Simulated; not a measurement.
# Ru: response to strain

Ru is deformed so: zz strain of -1 %. What stress and forces result, by LAPW, PAW and all-electron datasets made for the crystal?

Program: an electronic-structure code. Level of theory: DFT PBE, scalar-relativistic. These are calculated values, not measurements.

## (1) The structure to begin with

Symmetry: P6_3/mmc, No. 194, hexagonal system. Conventional cell: a = 2.706 Å, b = 2.706 Å, c = 4.282 Å, α = 90.00°, β = 90.00°, γ = 120.00°. Ru (site symmetry -6m2) has 12 Ru at 2.65 to 2.71 Å as nearest neighbours.

As a file:

```cif
data_structure
_symmetry_space_group_name_H-M 'P 1'
_symmetry_Int_Tables_number 1
_cell_length_a 2.7058
_cell_length_b 2.7058
_cell_length_c 4.2819
_cell_angle_alpha 90.000
_cell_angle_beta 90.000
_cell_angle_gamma 120.000
_cell_volume 27.15
loop_
_atom_site_label
_atom_site_type_symbol
_atom_site_fract_x
_atom_site_fract_y
_atom_site_fract_z
_atom_site_occupancy
Ru1 Ru 0.33333 0.66667 0.25000 1
Ru2 Ru 0.66667 0.33333 0.75000 1
```

Atoms are numbered in the order of the input: Ru1, Ru2.

## (2) After the deformation

Space group P6_3/mmc before, P6_3/mmc after.

## (3) Full-potential LAPW

File input.yaml:

```yaml
crystal:
  lattice:
    - [2.7057993342, 0.0, 0.0]
    - [-1.3528996671, 2.343290961, 0.0]
    - [0.0, 0.0, 4.239081]
  atoms:
    - { symbol: Ru, position: [0.3333333333, 0.6666666667, 0.25] }
    - { symbol: Ru, position: [0.6666666667, 0.3333333333, 0.75] }
kpoints:
  mp_grid: { grid: [14, 14, 8] }
  band_path:
    path:
      - [0.0, 0.0, 0.0]
      - [0.5, 0.0, 0.0]
      - [0.3333333333, 0.3333333333, 0.0]
      - [0.0, 0.0, 0.0]
      - [0.0, 0.0, 0.5]
      - [0.5, 0.0, 0.5]
      - [0.3333333333, 0.3333333333, 0.5]
      - [0.0, 0.0, 0.5]
      - [0.5, 0.0, 0.5]
    npoints: 5
scf:
  occupations: { method: fermi_dirac, width: 0.03 }
hamiltonian:
  xc: pbe
  pseudopotentials: { kind: all_electron, lapw: { basis_error: 0.0005 } }
output:
  forces: true
  stress: true
  eigenvalues: true
```

On the command line:

```
$ dft run input.yaml --threads 1 --pin off --max-ram 3072MiB --backend cpu --events-out ev --progress --plain --runs-dir out
```

What it wrote, cut to the lines that bear on the results:

```text
LAPW: plane waves up to 8.956 Å⁻¹, error target 5.0e-4 eV per atom; small_component_spin mean_spin; Ru in spheres of 1.317 Å, 32 of its electrons in bands, Dirac shells []
[...]
Pseudopotentials: kind: all_electron
Pseudopotential: Ru, LAPW, valence charge 32, Koelling and Harmon's equation, gaussian nucleus
Functional definition: PBE
[...]
Crystal: 2 atoms, lattice volume = 26.878 Å³
Basis set: ecut = 305.5720658862472 eV, 313 PW (Γ), exchange–correlation at level 2
Bands: 39, of which v1, the nominal top of the filled ones, is band 32 counted from 1 (31 counted from 0)
Symmetry: 24 space group operations
Space group: P63/mmc (ITA 194), of the structure as read, at distance tolerance 3.0e-5 Å
k-points: 120 of 1568
[...]
SCF iter   1: F=—  HF=-246591.540481 eV  |F-HF|=—  |Δ(HF+E_count)|=         —  Δρ=5.04e-2  dr2=3.36e-1  ethr=5.24e-4  ⟨swp⟩=2.6  Hψ=28787  notcnv=0
[...]
SCF iter   8: F=-246590.349953 eV  HF=-246590.349953 eV  |F-HF|=4.33e-8  |Δ(HF+E_count)|=   2.11e-7  Δρ=1.30e-5  dr2=4.84e-8  ethr=8.22e-10  ⟨swp⟩=2.0  Hψ=13592  notcnv=0
[...]
NSCF: frozen V_eff on 41 k-points
SCF converged after 8 iterations
Free energy (F): -246590.349953 eV
[...]
E sigma→0 (E₀):  -246590.346818 eV
Entropy (-TS):   -0.006270 eV (-3.135 meV/atom)
Fermi energy:    26.075737 eV
[...]
--- Forces (eV/Å), atoms counted from 1 ---
  atom   1  Ru    -0.00000000     0.00000000     0.00000000
  atom   2  Ru    -0.00000000     0.00000000     0.00000000
[...]
--- Stress (GPa, compression-positive) ---
        6.934474       0.000000      -0.000000
        0.000000       6.934474      -0.000000
       -0.000000      -0.000000      10.399116
  P = ⅓ Tr σ = 8.0894 GPa (80.894 kbar)
--- Band table (eV; the first three rows and the last of 120) ---
[...]
```

It took 25 s on 1 thread of Intel Xeon 6975P-C (Granite Rapids), shared host; peak memory 0.57 GiB.

Read from it: pressure 8.09 GPa; no gap.

## (4) PAW with frozen cores

File input.yaml:

```yaml
crystal:
  lattice:
    - [2.7057993342, 0.0, 0.0]
    - [-1.3528996671, 2.343290961, 0.0]
    - [0.0, 0.0, 4.239081]
  atoms:
    - { symbol: Ru, position: [0.3333333333, 0.6666666667, 0.25] }
    - { symbol: Ru, position: [0.6666666667, 0.3333333333, 0.75] }
kpoints:
  mp_grid: { grid: [14, 14, 8] }
scf:
  occupations: { method: fermi_dirac, width: 0.03 }
hamiltonian:
  xc: pbe
  pseudopotentials: { kind: paw }
output:
  forces: true
  stress: true
  eigenvalues: true
  efg: { contact_densities: true }
  write_density: true
  write_potential: true
  elf: true
  volumetric_format: npy
```

On the command line:

```
$ dft run input.yaml --threads 1 --pin off --max-ram 3072MiB --backend cpu --events-out ev --progress --plain --runs-dir out
```

What it wrote, cut to the lines that bear on the results:

```text
Ru: output.efg is read without spin–orbit coupling, which moves field gradients at and beside such atoms by some per cent and up to a factor of two; PAW files take it under magnetization.noncollinear and magnetization.spin_orbit
[...]
Pseudopotentials: kind: paw
Pseudopotential: Ru, paw, valence charge 16, recommended cutoff 420 eV (normal)
[... 1 set-up line as earlier in the session ...]
[...]
Crystal: 2 atoms, lattice volume = 26.878 Å³
Basis set: ecut = 420 eV, 537 PW (Γ), exchange–correlation on 40×40×60 points (8 copies of the dense FFT grid, shifted against one another)
Bands: 20, of which v1, the nominal top of the filled ones, is band 16 counted from 1 (15 counted from 0)
[... 2 set-up lines as earlier in the session ...]
k-points: 120 of 1568
[...]
  atom   2  Ru     0.00000000     0.00000000     0.00000000
[...]
--- Stress (GPa, compression-positive) ---
        6.995533      -0.000000       0.000000
        0.000000       6.995533       0.000000
        0.000000       0.000000      10.492566
  P = ⅓ Tr σ = 8.1612 GPa (81.612 kbar)
--- PAW observables at the nuclei: V_zz in 10²¹ V/m², potentials from the cell's mean, atoms counted from 1 ---
  atom   1  Ru V_zz =    -1.260373   η = 0.0000   by run symmetry: allowed
            electrostatic potential = -6805.816751 V   contact ρ = 719499.449150 e/Å³
  atom   2  Ru V_zz =    -1.260373   η = 0.0000   by run symmetry: allowed
            electrostatic potential = -6805.816751 V   contact ρ = 719499.449150 e/Å³
--- Band table (eV; the first three rows and the last of 120) ---
  k-point 0: bands = ["-49.3408", "-49.1183", "-19.8652", "-18.8920", "-18.8920", "-18.7066", "-18.7066", "-18.6543", "15.7751", "17.5238", "21.1704", "21.1704", "21.4530", "21.8879", "21.8879", "22.3269", "22.3269", "25.0180", "25.0180", "25.2395"]
[...]
```

It took 2.6 s on 1 thread of Intel Xeon 6975P-C (Granite Rapids), shared host; peak memory 0.43 GiB.

In short: pressure 8.16 GPa; no gap; Vzz Ru1 -1.26 (η = 0.00) (10²¹ V/m²).

Density in a lattice plane of the grid's cell (edges 2.71 and 4.24 Å, at 0.333 of the third edge), which holds Ru.

Ten even steps from ' ' (0.30 e/Å³) to '@' (9.91 e/Å³):
```
                    ....        
                ..::------::..  
              ::==++**##**==::..
            ..--**%%@@@@%%**==::
            ..==**@@@@@@@@##++::
            ..--**%%@@@@%%**==::
              ::==++**##**==::..
                ..::------::..  
                    ....        
                                
                                
                                
                                
  ........                      
  ..........                    
  ........                      
                                
                                
                                
                                
```
Columns run along the first of these edges and rows up along the second, over one cell in 16 and 20 even steps from the bottom left corner. Atoms in the plane (fractional): Ru at (0.67, 0.75).

ELF in the same plane.

Ten even steps from ' ' (0.21) to '@' (0.67):
```
............  ....::------::..  
  ........  ..--**##%%%%##**==..
..  ........--**@@@@@@@@@@@@##==
::  ........==%%@@%%++++##@@@@**
::........::++@@@@**::..++%%@@##
::  ........==%%@@%%++++##@@@@**
..  ........--**@@@@@@@@@@@@##==
  ........  ..--**##%%%%##**==..
............  ....::------::..  
......  ........            ....
..          ..::::..........::..
              ..::::::::::::..  
..::::--::....  ....::::::..    
::==++++==--..    ........      
::==++++++--::    ........    ..
::==++++==--..    ........      
..::::--::....  ....::::::..    
              ..::::::::::::..  
..          ..::::..........::..
......  ........            ....
```
Columns run along the first of these edges and rows up along the second, over one cell in 16 and 20 even steps from the bottom left corner. Atoms in the plane (fractional): Ru at (0.67, 0.75).

Both are smooth fields of the valence electrons: close to the nuclei they are not physical.

## (5) All-electron PAW on datasets made for the crystal

input.yaml, as its differences from that of step 4:

```diff
@@ -14,3 +14,3 @@
   xc: pbe
-  pseudopotentials: { kind: paw }
+  pseudopotentials: { kind: all_electron, datasets: crystal }
 output:
@@ -20,5 +20 @@
   efg: { contact_densities: true }
-  write_density: true
-  write_potential: true
-  elf: true
-  volumetric_format: npy
```

On the command line:

```
$ dft run input.yaml --threads 1 --pin off --max-ram 3072MiB --backend cpu --events-out ev --progress --plain --runs-dir out
```

What it wrote, cut to the lines that bear on the results:

```text
[...]
band count auto-derived: 13 (N_el = 16.0; filled up to band 8; 12 by the electrons, moments and atoms)
Ru: output.efg is read without spin–orbit coupling, which moves field gradients at and beside such atoms by some per cent and up to a factor of two; PAW files take it under magnetization.noncollinear and magnetization.spin_orbit
[...]
[... 1 set-up line as earlier in the session ...]
Pseudopotential: Ru, paw, valence charge 16, recommended cutoff 320 eV (normal), Koelling and Harmon's equation, gaussian nucleus
[... 1 set-up line as earlier in the session ...]
[...]
Crystal: 2 atoms, lattice volume = 26.878 Å³
Basis set: ecut = 320 eV, 325 PW (Γ), exchange–correlation on 32×32×50 points (8 copies of the dense FFT grid, shifted against one another)
Bands: 13, of which v1, the nominal top of the filled ones, is band 8 counted from 1 (7 counted from 0)
[... 1 set-up line as earlier in the session ...]
[...]
  atom   1  Ru    -0.00000000    -0.00000000     0.00000000
  atom   2  Ru    -0.00000000     0.00000000     0.00000000
[...]
--- Stress (GPa, compression-positive) ---
        6.934884       0.000000       0.000000
        0.000000       6.934884      -0.000000
        0.000000      -0.000000      10.399079
  P = ⅓ Tr σ = 8.0896 GPa (80.896 kbar)
  It holds what live shells' own plane waves past their cutoff add
--- PAW observables at the nuclei: V_zz in 10²¹ V/m², potentials from the cell's mean, atoms counted from 1 ---
  atom   1  Ru V_zz =    -1.405047   η = 0.0000   by run symmetry: allowed
            electrostatic potential = -6805.984521 V   contact ρ = 719534.664840 e/Å³
  atom   2  Ru V_zz =    -1.405047   η = 0.0000   by run symmetry: allowed
            electrostatic potential = -6805.984521 V   contact ρ = 719534.664840 e/Å³
--- Band table (eV; the first three rows and the last of 120) ---
  k-point 0: bands = ["18.0379", "19.7881", "23.4359", "23.4359", "23.7189", "24.1532", "24.1532", "24.5924", "24.5924", "27.2827", "27.2827"]
[...]
```

Run time: 7.8 s. Hardware: 1 thread of Intel Xeon 6975P-C (Granite Rapids), shared host; peak memory 0.56 GiB.

Read from it: pressure 8.09 GPa; no gap; Vzz Ru1 -1.41 (η = 0.00) (10²¹ V/m²).

## (6) Stress and forces compared

Stress (GPa, compression positive):

| method | xx | yy | zz | yz | xz | xy |
| --- | --- | --- | --- | --- | --- | --- |
| LAPW | 6.93 | 6.93 | 10.40 | 0.00 | 0.00 | 0.00 |
| PAW | 7.00 | 7.00 | 10.49 | 0.00 | 0.00 | 0.00 |
| crystal datasets | 6.93 | 6.93 | 10.40 | 0.00 | 0.00 | 0.00 |

| method | pressure (GPa) | Vzz Ru1 (10²¹ V/m²) | SCF cycles, all passes |
| --- | --- | --- | --- |
| LAPW | 8.09 | – | 8 |
| PAW | 8.16 | -1.26 | 6 |
| crystal datasets | 8.09 | -1.41 | 7 |

## (7) What came out

```
                                 quantity                                           value
                                 pressure  LAPW 8.09, PAW 8.16, crystal datasets 8.09 GPa
largest shear or deviatoric stress (LAPW)                                        2.31 GPa
```

In words: The largest part of the stress beyond the pressure is 2.31 GPa in size, in the zz component; the atoms are carried along and not relaxed. No run of the undeformed cell stands beside it, so the pressure holds what the given cell had before the change. PAW: stress within 0.09 GPa of LAPW. Crystal datasets: stress within 0.01 GPa of LAPW.
